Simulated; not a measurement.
**SiGeH₄ (triplet): B3LYP, CAM-B3LYP, wB97X-V over a scan of the distance Ge1–H5 along a hydrogen transfer, cc-pVDZ**

How well do these functionals follow the top wave-function level for SiGeH₄ (triplet) over a scan of the distance Ge1–H5 along a hydrogen transfer?

The runs use an electronic-structure code, Gaussian basis; cc-pVDZ, all electrons in the functionals.

To be run: B3LYP, CAM-B3LYP, wB97X-V, at 1.427 Å; 1.534 Å; 1.648 Å; 1.763 Å; 1.877 Å; 1.991 Å; 2.105 Å; 2.219 Å; 2.333 Å.

15 further runs of the same task are left out: 13 that didn't finish, 2 set aside as unsound or not needed.

## 1. What is computed

The geometry derives from fragments relaxed apart (PBE0/def2-TZVP) and kept rigid, so it is no stationary point. A hydrogen atom is moved between rigid fragments. No spin-orbit coupling is included. The filled d shell of Ge may be among the frozen orbitals whatever the setting's name suggests; the logs give the count.

6 atoms, charge 0, spin multiplicity 3.

Atoms are counted from 1 here; the program's logs count them from 0.

Bond lengths: Ge1–H2 1.534 Å, Ge1–H3 1.534 Å, Ge1–H4 1.534 Å, Ge1–H5 1.534 Å. Angles: H2–Ge1–H3 109.5°, H2–Ge1–H4 109.5°, H2–Ge1–H5 109.5°, H3–Ge1–H4 109.5°, H3–Ge1–H5 109.5°, H4–Ge1–H5 109.5°.

Coordinates:

```xyz
6
GeH4Si
Ge   -1.01154    0.00000    0.00000
H    -1.52299    1.44660    0.00000
H    -1.52299   -0.72330    1.25279
H    -1.52299   -0.72330   -1.25279
H     0.52281    0.00000    0.00000
Si    2.76146    0.00000    0.00000
```

No dispersion term is added; wB97X-V holds VV10 nonlocal correlation. B3LYP takes the VWN-RPA correlation.

The geometry shown and the zero of energy belong to the point 1.534 Å. The yardstick, UCCSDT(Q), and other wave-function levels (R restricted, U unrestricted, valence and pair active spaces) come from earlier runs.

## 2. B3LYP, 1.427 Å

Input file in.yaml:

```yaml
crystal:
  periodic: [false, false, false]
  atoms:
    - {symbol: Ge, position_ang: [-1.010511, 0.000000, 0.000000]}
    - {symbol: H, position_ang: [-1.521961, 1.446599, 0.000000]}
    - {symbol: H, position_ang: [-1.521961, -0.723300, 1.252792]}
    - {symbol: H, position_ang: [-1.521961, -0.723299, -1.252792]}
    - {symbol: H, position_ang: [0.416489, 0.000000, 0.000000]}
    - {symbol: Si, position_ang: [2.762489, 0.000000, 0.000000]}
basis:
  gaussian: {orbitals: cc-pVDZ}
magnetization: {spin_polarized: true, initial_magnetization: 2}
hamiltonian: {xc: {name: B3LYP}}
```

Run with:

```bash
$ dft run in.yaml --threads 1 --pin off --events-out ev --progress --plain --max-ram 2393MiB
```

The log of the run (excerpt; [...] marks lines left out):

```text
Functional definition: B3LYP
  name "B3LYP"
  cite "Stephens, Devlin, Chabalowski & Frisch, J. Phys. Chem. 98, 11623 (1994) doi:10.1021/j100096a001"
  cite "Becke, Phys. Rev. A 38, 3098 (1988) doi:10.1103/PhysRevA.38.3098"
  cite "Lee, Yang & Parr, Phys. Rev. B 37, 785 (1988) doi:10.1103/PhysRevB.37.785"
  cite "Vosko, Wilk & Nusair, Can. J. Phys. 58, 1200 (1980) doi:10.1139/p80-159"
[...]
682 factors; integrals over basis functions are off by at most 1.2e-3 eV
[...]
mean field -64458.12234603 eV, -2368.7923049322 hartree, gradient 1.2e-5 eV, S^2 2.003749; 4 other end points of the search recorded, 0 dependent functions left out
reference -64458.12258671 eV, -2368.7923137769 hartree; 26, 24 occupied and 39, 41 virtual orbitals, 682 factors
Total energy: -64458.12258671 eV, -2368.7923137769 hartree
```

Wall time 11 s (1 thread of Intel Xeon Platinum 8259CL at 2.50GHz, shared host).

From the report: ⟨S²⟩ of the determinant 2.004 (pure triplet: 2.00).

## 3. B3LYP, 1.534 Å

Input file in.yaml:

```yaml
crystal:
  periodic: [false, false, false]
  atoms:
    - {symbol: Ge, position_ang: [-1.011544, 0.000000, 0.000000]}
    - {symbol: H, position_ang: [-1.522994, 1.446599, 0.000000]}
    - {symbol: H, position_ang: [-1.522994, -0.723300, 1.252792]}
    - {symbol: H, position_ang: [-1.522994, -0.723299, -1.252792]}
    - {symbol: H, position_ang: [0.522806, 0.000000, 0.000000]}
    - {symbol: Si, position_ang: [2.761456, 0.000000, 0.000000]}
basis:
  gaussian: {orbitals: cc-pVDZ}
magnetization: {spin_polarized: true, initial_magnetization: 2}
hamiltonian: {xc: {name: B3LYP}}
```

The command is unchanged.

The log of the run (excerpt; [...] marks lines left out):

```text
Functional definition: B3LYP
  name "B3LYP"
  cite "Stephens, Devlin, Chabalowski & Frisch, J. Phys. Chem. 98, 11623 (1994) doi:10.1021/j100096a001"
  cite "Becke, Phys. Rev. A 38, 3098 (1988) doi:10.1103/PhysRevA.38.3098"
  cite "Lee, Yang & Parr, Phys. Rev. B 37, 785 (1988) doi:10.1103/PhysRevB.37.785"
  cite "Vosko, Wilk & Nusair, Can. J. Phys. 58, 1200 (1980) doi:10.1139/p80-159"
[...]
682 factors; integrals over basis functions are off by at most 1.3e-3 eV
[...]
mean field -64458.29495753 eV, -2368.7986482877 hartree, gradient 1.7e-5 eV, S^2 2.003976; 4 other end points of the search recorded, 0 dependent functions left out
reference -64458.29519777 eV, -2368.7986571162 hartree; 26, 24 occupied and 39, 41 virtual orbitals, 682 factors
Total energy: -64458.29519777 eV, -2368.7986571162 hartree
```

It took 12 s on 1 thread of Intel Xeon Platinum 8259CL at 2.50GHz, shared host.

From the report: ⟨S²⟩ of the determinant 2.004 (pure triplet: 2.00).

## 4. B3LYP, 1.648 Å

Input file in.yaml:

```yaml
crystal:
  periodic: [false, false, false]
  atoms:
    - {symbol: Ge, position_ang: [-1.012638, 0.000000, 0.000000]}
    - {symbol: H, position_ang: [-1.524088, 1.446599, 0.000000]}
    - {symbol: H, position_ang: [-1.524087, -0.723300, 1.252792]}
    - {symbol: H, position_ang: [-1.524088, -0.723299, -1.252792]}
    - {symbol: H, position_ang: [0.635362, 0.000000, 0.000000]}
    - {symbol: Si, position_ang: [2.760362, 0.000000, 0.000000]}
basis:
  gaussian: {orbitals: cc-pVDZ}
magnetization: {spin_polarized: true, initial_magnetization: 2}
hamiltonian: {xc: {name: B3LYP}}
```

The command is unchanged.

The log of the run (excerpt; [...] marks lines left out):

```text
Functional definition: B3LYP
  name "B3LYP"
  cite "Stephens, Devlin, Chabalowski & Frisch, J. Phys. Chem. 98, 11623 (1994) doi:10.1021/j100096a001"
  cite "Becke, Phys. Rev. A 38, 3098 (1988) doi:10.1103/PhysRevA.38.3098"
  cite "Lee, Yang & Parr, Phys. Rev. B 37, 785 (1988) doi:10.1103/PhysRevB.37.785"
  cite "Vosko, Wilk & Nusair, Can. J. Phys. 58, 1200 (1980) doi:10.1139/p80-159"
[...]
682 factors; integrals over basis functions are off by at most 1.6e-3 eV
[...]
mean field -64458.27244615 eV, -2368.7978210098 hartree, gradient 8.1e-6 eV, S^2 2.004342; 4 other end points of the search recorded, 0 dependent functions left out
reference -64458.27268589 eV, -2368.7978298199 hartree; 26, 24 occupied and 39, 41 virtual orbitals, 682 factors
Total energy: -64458.27268589 eV, -2368.7978298199 hartree
```

Wall time 12 s (1 thread of Intel Xeon Platinum 8259CL at 2.50GHz, shared host).

From the report: ⟨S²⟩ of the determinant 2.004 (pure triplet: 2.00).

From 1.534 Å: +0.5 kcal/mol.

## 5. B3LYP, 1.763 Å

Input file in.yaml:

```yaml
crystal:
  periodic: [false, false, false]
  atoms:
    - {symbol: Ge, position_ang: [-1.013744, 0.000000, 0.000000]}
    - {symbol: H, position_ang: [-1.525194, 1.446599, 0.000000]}
    - {symbol: H, position_ang: [-1.525194, -0.723300, 1.252792]}
    - {symbol: H, position_ang: [-1.525194, -0.723299, -1.252792]}
    - {symbol: H, position_ang: [0.749256, 0.000000, 0.000000]}
    - {symbol: Si, position_ang: [2.759256, 0.000000, 0.000000]}
basis:
  gaussian: {orbitals: cc-pVDZ}
magnetization: {spin_polarized: true, initial_magnetization: 2}
hamiltonian: {xc: {name: B3LYP}}
```

The command is unchanged.

The log of the run (excerpt; [...] marks lines left out):

```text
Functional definition: B3LYP
  name "B3LYP"
  cite "Stephens, Devlin, Chabalowski & Frisch, J. Phys. Chem. 98, 11623 (1994) doi:10.1021/j100096a001"
  cite "Becke, Phys. Rev. A 38, 3098 (1988) doi:10.1103/PhysRevA.38.3098"
  cite "Lee, Yang & Parr, Phys. Rev. B 37, 785 (1988) doi:10.1103/PhysRevB.37.785"
  cite "Vosko, Wilk & Nusair, Can. J. Phys. 58, 1200 (1980) doi:10.1139/p80-159"
[...]
684 factors; integrals over basis functions are off by at most 1.8e-3 eV
[...]
mean field -64458.12312889 eV, -2368.7923337014 hartree, gradient 7.3e-6 eV, S^2 2.004963; 8 other end points of the search recorded, 0 dependent functions left out
reference -64458.12336808 eV, -2368.7923424916 hartree; 26, 24 occupied and 39, 41 virtual orbitals, 684 factors
Total energy: -64458.12336808 eV, -2368.7923424916 hartree
```

Wall time 22 s (1 thread of Intel Xeon Platinum 8259CL at 2.50GHz, shared host).

From the report: ⟨S²⟩ of the determinant 2.005 (pure triplet: 2.00).

From 1.534 Å: +4.0 kcal/mol.

## 6. B3LYP, 1.877 Å

Input file in.yaml:

```yaml
crystal:
  periodic: [false, false, false]
  atoms:
    - {symbol: Ge, position_ang: [-1.014841, 0.000000, 0.000000]}
    - {symbol: H, position_ang: [-1.526291, 1.446599, 0.000000]}
    - {symbol: H, position_ang: [-1.526291, -0.723300, 1.252792]}
    - {symbol: H, position_ang: [-1.526291, -0.723299, -1.252792]}
    - {symbol: H, position_ang: [0.862159, 0.000000, 0.000000]}
    - {symbol: Si, position_ang: [2.758159, 0.000000, 0.000000]}
basis:
  gaussian: {orbitals: cc-pVDZ}
magnetization: {spin_polarized: true, initial_magnetization: 2}
hamiltonian: {xc: {name: B3LYP}}
```

Same command.

The log of the run (excerpt; [...] marks lines left out):

```text
Functional definition: B3LYP
  name "B3LYP"
  cite "Stephens, Devlin, Chabalowski & Frisch, J. Phys. Chem. 98, 11623 (1994) doi:10.1021/j100096a001"
  cite "Becke, Phys. Rev. A 38, 3098 (1988) doi:10.1103/PhysRevA.38.3098"
  cite "Lee, Yang & Parr, Phys. Rev. B 37, 785 (1988) doi:10.1103/PhysRevB.37.785"
  cite "Vosko, Wilk & Nusair, Can. J. Phys. 58, 1200 (1980) doi:10.1139/p80-159"
[...]
684 factors; integrals over basis functions are off by at most 1.9e-3 eV
[...]
mean field -64457.90526585 eV, -2368.7843273828 hartree, gradient 8.0e-6 eV, S^2 2.006163; 8 other end points of the search recorded, 0 dependent functions left out
reference -64457.90550449 eV, -2368.7843361523 hartree; 26, 24 occupied and 39, 41 virtual orbitals, 684 factors
Total energy: -64457.90550449 eV, -2368.7843361523 hartree
```

Wall time 21 s (1 thread of Intel Xeon Platinum 8259CL at 2.50GHz, shared host).

From the report: ⟨S²⟩ of the determinant 2.006 (pure triplet: 2.00).

From 1.534 Å: +9.0 kcal/mol.

## 7. B3LYP, 1.991 Å

Input file in.yaml:

```yaml
crystal:
  periodic: [false, false, false]
  atoms:
    - {symbol: Ge, position_ang: [-1.015938, 0.000000, 0.000000]}
    - {symbol: H, position_ang: [-1.527388, 1.446599, 0.000000]}
    - {symbol: H, position_ang: [-1.527388, -0.723300, 1.252792]}
    - {symbol: H, position_ang: [-1.527388, -0.723299, -1.252792]}
    - {symbol: H, position_ang: [0.975062, 0.000000, 0.000000]}
    - {symbol: Si, position_ang: [2.757062, 0.000000, 0.000000]}
basis:
  gaussian: {orbitals: cc-pVDZ}
magnetization: {spin_polarized: true, initial_magnetization: 2}
hamiltonian: {xc: {name: B3LYP}}
```

Same command.

The log of the run (excerpt; [...] marks lines left out):

```text
Functional definition: B3LYP
  name "B3LYP"
  cite "Stephens, Devlin, Chabalowski & Frisch, J. Phys. Chem. 98, 11623 (1994) doi:10.1021/j100096a001"
  cite "Becke, Phys. Rev. A 38, 3098 (1988) doi:10.1103/PhysRevA.38.3098"
  cite "Lee, Yang & Parr, Phys. Rev. B 37, 785 (1988) doi:10.1103/PhysRevB.37.785"
  cite "Vosko, Wilk & Nusair, Can. J. Phys. 58, 1200 (1980) doi:10.1139/p80-159"
[...]
684 factors; integrals over basis functions are off by at most 1.8e-3 eV
[...]
mean field -64457.66888092 eV, -2368.7756403965 hartree, gradient 5.3e-6 eV, S^2 2.004557; 13 other end points of the search recorded, 0 dependent functions left out
reference -64457.66912133 eV, -2368.7756492315 hartree; 26, 24 occupied and 39, 41 virtual orbitals, 684 factors
Total energy: -64457.66912133 eV, -2368.7756492315 hartree
```

Run time: 42 s. Hardware: 1 thread of Intel Xeon Platinum 8259CL at 2.50GHz, shared host.

From the report: ⟨S²⟩ of the determinant 2.005 (pure triplet: 2.00).

From 1.534 Å: +14.4 kcal/mol.

## 8. B3LYP, 2.105 Å

Input file in.yaml:

```yaml
crystal:
  periodic: [false, false, false]
  atoms:
    - {symbol: Ge, position_ang: [-1.017035, 0.000000, 0.000000]}
    - {symbol: H, position_ang: [-1.528485, 1.446599, 0.000000]}
    - {symbol: H, position_ang: [-1.528485, -0.723300, 1.252792]}
    - {symbol: H, position_ang: [-1.528485, -0.723299, -1.252792]}
    - {symbol: H, position_ang: [1.087965, 0.000000, 0.000000]}
    - {symbol: Si, position_ang: [2.755965, 0.000000, 0.000000]}
basis:
  gaussian: {orbitals: cc-pVDZ}
magnetization: {spin_polarized: true, initial_magnetization: 2}
hamiltonian: {xc: {name: B3LYP}}
```

Launched as before.

The log of the run (excerpt; [...] marks lines left out):

```text
Functional definition: B3LYP
  name "B3LYP"
  cite "Stephens, Devlin, Chabalowski & Frisch, J. Phys. Chem. 98, 11623 (1994) doi:10.1021/j100096a001"
  cite "Becke, Phys. Rev. A 38, 3098 (1988) doi:10.1103/PhysRevA.38.3098"
  cite "Lee, Yang & Parr, Phys. Rev. B 37, 785 (1988) doi:10.1103/PhysRevB.37.785"
  cite "Vosko, Wilk & Nusair, Can. J. Phys. 58, 1200 (1980) doi:10.1139/p80-159"
[...]
684 factors; integrals over basis functions are off by at most 1.5e-3 eV
[...]
mean field -64457.52566806 eV, -2368.7703774212 hartree, gradient 2.9e-6 eV, S^2 2.016797; 9 other end points of the search recorded, 0 dependent functions left out
reference -64457.52591715 eV, -2368.7703865749 hartree; 26, 24 occupied and 39, 41 virtual orbitals, 684 factors
Total energy: -64457.52591715 eV, -2368.7703865749 hartree
```

Run time: 91 s. Hardware: 1 thread of Intel Xeon Platinum 8259CL at 2.50GHz, shared host.

From the report: ⟨S²⟩ of the determinant 2.017 (pure triplet: 2.00).

From 1.534 Å: +17.7 kcal/mol.

## 9. B3LYP, 2.219 Å

Input file in.yaml:

```yaml
crystal:
  periodic: [false, false, false]
  atoms:
    - {symbol: Ge, position_ang: [-1.018132, 0.000000, 0.000000]}
    - {symbol: H, position_ang: [-1.529582, 1.446599, 0.000000]}
    - {symbol: H, position_ang: [-1.529581, -0.723300, 1.252792]}
    - {symbol: H, position_ang: [-1.529582, -0.723299, -1.252792]}
    - {symbol: H, position_ang: [1.200868, 0.000000, 0.000000]}
    - {symbol: Si, position_ang: [2.754868, 0.000000, 0.000000]}
basis:
  gaussian: {orbitals: cc-pVDZ}
magnetization: {spin_polarized: true, initial_magnetization: 2}
hamiltonian: {xc: {name: B3LYP}}
```

Launched as before.

The log of the run (excerpt; [...] marks lines left out):

```text
Functional definition: B3LYP
  name "B3LYP"
  cite "Stephens, Devlin, Chabalowski & Frisch, J. Phys. Chem. 98, 11623 (1994) doi:10.1021/j100096a001"
  cite "Becke, Phys. Rev. A 38, 3098 (1988) doi:10.1103/PhysRevA.38.3098"
  cite "Lee, Yang & Parr, Phys. Rev. B 37, 785 (1988) doi:10.1103/PhysRevB.37.785"
  cite "Vosko, Wilk & Nusair, Can. J. Phys. 58, 1200 (1980) doi:10.1139/p80-159"
[...]
684 factors; integrals over basis functions are off by at most 1.3e-3 eV
[...]
mean field -64457.45151498 eV, -2368.7676523458 hartree, gradient 6.2e-6 eV, S^2 2.005400; 6 other end points of the search recorded, 0 dependent functions left out
reference -64457.45176831 eV, -2368.7676616553 hartree; 26, 24 occupied and 39, 41 virtual orbitals, 684 factors
Total energy: -64457.45176831 eV, -2368.7676616553 hartree
```

It took 44 s on 1 thread of Intel Xeon Platinum 8259CL at 2.50GHz, shared host.

From the report: ⟨S²⟩ of the determinant 2.005 (pure triplet: 2.00).

From 1.534 Å: +19.4 kcal/mol.

## 10. B3LYP, 2.333 Å

Input file in.yaml:

```yaml
crystal:
  periodic: [false, false, false]
  atoms:
    - {symbol: Ge, position_ang: [-1.019228, 0.000000, 0.000000]}
    - {symbol: H, position_ang: [-1.530678, 1.446599, 0.000000]}
    - {symbol: H, position_ang: [-1.530678, -0.723300, 1.252792]}
    - {symbol: H, position_ang: [-1.530678, -0.723299, -1.252792]}
    - {symbol: H, position_ang: [1.313772, 0.000000, 0.000000]}
    - {symbol: Si, position_ang: [2.753772, 0.000000, 0.000000]}
basis:
  gaussian: {orbitals: cc-pVDZ}
magnetization: {spin_polarized: true, initial_magnetization: 2}
hamiltonian: {xc: {name: B3LYP}}
```

Launched as before.

The log of the run (excerpt; [...] marks lines left out):

```text
Functional definition: B3LYP
  name "B3LYP"
  cite "Stephens, Devlin, Chabalowski & Frisch, J. Phys. Chem. 98, 11623 (1994) doi:10.1021/j100096a001"
  cite "Becke, Phys. Rev. A 38, 3098 (1988) doi:10.1103/PhysRevA.38.3098"
  cite "Lee, Yang & Parr, Phys. Rev. B 37, 785 (1988) doi:10.1103/PhysRevB.37.785"
  cite "Vosko, Wilk & Nusair, Can. J. Phys. 58, 1200 (1980) doi:10.1139/p80-159"
[...]
684 factors; integrals over basis functions are off by at most 1.1e-3 eV
[...]
mean field -64457.29669471 eV, -2368.7619628058 hartree, gradient 8.2e-8 eV, S^2 2.004682; 8 other end points of the search recorded, 0 dependent functions left out
reference -64457.29694813 eV, -2368.7619721185 hartree; 26, 24 occupied and 39, 41 virtual orbitals, 684 factors
Total energy: -64457.29694813 eV, -2368.7619721185 hartree
```

Run time: 63 s. Hardware: 1 thread of Intel Xeon Platinum 8259CL at 2.50GHz, shared host.

From the report: ⟨S²⟩ of the determinant 2.005 (pure triplet: 2.00).

From 1.534 Å: +23.0 kcal/mol.

## 11. CAM-B3LYP, 1.427 Å

Input file in.yaml:

```yaml
crystal:
  periodic: [false, false, false]
  atoms:
    - {symbol: Ge, position_ang: [-1.010511, 0.000000, 0.000000]}
    - {symbol: H, position_ang: [-1.521961, 1.446599, 0.000000]}
    - {symbol: H, position_ang: [-1.521961, -0.723300, 1.252792]}
    - {symbol: H, position_ang: [-1.521961, -0.723299, -1.252792]}
    - {symbol: H, position_ang: [0.416489, 0.000000, 0.000000]}
    - {symbol: Si, position_ang: [2.762489, 0.000000, 0.000000]}
basis:
  gaussian: {orbitals: cc-pVDZ}
magnetization: {spin_polarized: true, initial_magnetization: 2}
hamiltonian: {xc: {name: CAM-B3LYP}}
```

The command is unchanged.

The log of the run (excerpt; [...] marks lines left out):

```text
Functional definition: CAM-B3LYP
  name "CAM-B3LYP"
  cite "Yanai, Tew & Handy, Chem. Phys. Lett. 393, 51 (2004) doi:10.1016/j.cplett.2004.06.011"
  cite "Iikura, Tsuneda, Yanai & Hirao, J. Chem. Phys. 115, 3540 (2001) doi:10.1063/1.1383587"
  cite "Becke, Phys. Rev. A 38, 3098 (1988) doi:10.1103/PhysRevA.38.3098"
  cite "Lee, Yang & Parr, Phys. Rev. B 37, 785 (1988) doi:10.1103/PhysRevB.37.785"
[...]
682 factors; integrals over basis functions are off by at most 1.2e-3 eV
229 factors; integrals over basis functions are off by at most 1.8e-5 eV
[...]
mean field -64459.45441489 eV, -2368.8412575599 hartree, gradient 1.3e-5 eV, S^2 2.004298; 4 other end points of the search recorded, 0 dependent functions left out
reference -64459.45453198 eV, -2368.8412618628 hartree; 26, 24 occupied and 39, 41 virtual orbitals, 682 factors
Total energy: -64459.45453198 eV, -2368.8412618628 hartree
```

Run time: 7.5 s. Hardware: 1 thread of Intel Xeon Platinum 8259CL at 2.50GHz, shared host.

From the report: ⟨S²⟩ of the determinant 2.004 (pure triplet: 2.00).

## 12. CAM-B3LYP, 1.534 Å

Input file in.yaml:

```yaml
crystal:
  periodic: [false, false, false]
  atoms:
    - {symbol: Ge, position_ang: [-1.011544, 0.000000, 0.000000]}
    - {symbol: H, position_ang: [-1.522994, 1.446599, 0.000000]}
    - {symbol: H, position_ang: [-1.522994, -0.723300, 1.252792]}
    - {symbol: H, position_ang: [-1.522994, -0.723299, -1.252792]}
    - {symbol: H, position_ang: [0.522806, 0.000000, 0.000000]}
    - {symbol: Si, position_ang: [2.761456, 0.000000, 0.000000]}
basis:
  gaussian: {orbitals: cc-pVDZ}
magnetization: {spin_polarized: true, initial_magnetization: 2}
hamiltonian: {xc: {name: CAM-B3LYP}}
```

Launched as before.

The log of the run (excerpt; [...] marks lines left out):

```text
Functional definition: CAM-B3LYP
  name "CAM-B3LYP"
  cite "Yanai, Tew & Handy, Chem. Phys. Lett. 393, 51 (2004) doi:10.1016/j.cplett.2004.06.011"
  cite "Iikura, Tsuneda, Yanai & Hirao, J. Chem. Phys. 115, 3540 (2001) doi:10.1063/1.1383587"
  cite "Becke, Phys. Rev. A 38, 3098 (1988) doi:10.1103/PhysRevA.38.3098"
  cite "Lee, Yang & Parr, Phys. Rev. B 37, 785 (1988) doi:10.1103/PhysRevB.37.785"
[...]
682 factors; integrals over basis functions are off by at most 1.3e-3 eV
229 factors; integrals over basis functions are off by at most 1.9e-5 eV
[...]
mean field -64459.60665521 eV, -2368.8468522884 hartree, gradient 3.6e-6 eV, S^2 2.004540; 4 other end points of the search recorded, 0 dependent functions left out
reference -64459.60677210 eV, -2368.8468565840 hartree; 26, 24 occupied and 39, 41 virtual orbitals, 682 factors
Total energy: -64459.60677210 eV, -2368.8468565840 hartree
```

Wall time 7 s (1 thread of Intel Xeon Platinum 8259CL at 2.50GHz, shared host).

From the report: ⟨S²⟩ of the determinant 2.005 (pure triplet: 2.00).

## 13. CAM-B3LYP, 1.648 Å

Input file in.yaml:

```yaml
crystal:
  periodic: [false, false, false]
  atoms:
    - {symbol: Ge, position_ang: [-1.012638, 0.000000, 0.000000]}
    - {symbol: H, position_ang: [-1.524088, 1.446599, 0.000000]}
    - {symbol: H, position_ang: [-1.524087, -0.723300, 1.252792]}
    - {symbol: H, position_ang: [-1.524088, -0.723299, -1.252792]}
    - {symbol: H, position_ang: [0.635362, 0.000000, 0.000000]}
    - {symbol: Si, position_ang: [2.760362, 0.000000, 0.000000]}
basis:
  gaussian: {orbitals: cc-pVDZ}
magnetization: {spin_polarized: true, initial_magnetization: 2}
hamiltonian: {xc: {name: CAM-B3LYP}}
```

The command is unchanged.

The log of the run (excerpt; [...] marks lines left out):

```text
Functional definition: CAM-B3LYP
  name "CAM-B3LYP"
  cite "Yanai, Tew & Handy, Chem. Phys. Lett. 393, 51 (2004) doi:10.1016/j.cplett.2004.06.011"
  cite "Iikura, Tsuneda, Yanai & Hirao, J. Chem. Phys. 115, 3540 (2001) doi:10.1063/1.1383587"
  cite "Becke, Phys. Rev. A 38, 3098 (1988) doi:10.1103/PhysRevA.38.3098"
  cite "Lee, Yang & Parr, Phys. Rev. B 37, 785 (1988) doi:10.1103/PhysRevB.37.785"
[...]
682 factors; integrals over basis functions are off by at most 1.6e-3 eV
229 factors; integrals over basis functions are off by at most 2.1e-5 eV
[...]
mean field -64459.55768028 eV, -2368.8450524927 hartree, gradient 1.3e-5 eV, S^2 2.004927; 4 other end points of the search recorded, 0 dependent functions left out
reference -64459.55779693 eV, -2368.8450567795 hartree; 26, 24 occupied and 39, 41 virtual orbitals, 682 factors
Total energy: -64459.55779693 eV, -2368.8450567795 hartree
```

Run time: 8 s. Hardware: 1 thread of Intel Xeon Platinum 8259CL at 2.50GHz, shared host.

From the report: ⟨S²⟩ of the determinant 2.005 (pure triplet: 2.00).

From 1.534 Å: +1.1 kcal/mol.

(Continued in part 2 of 3.)
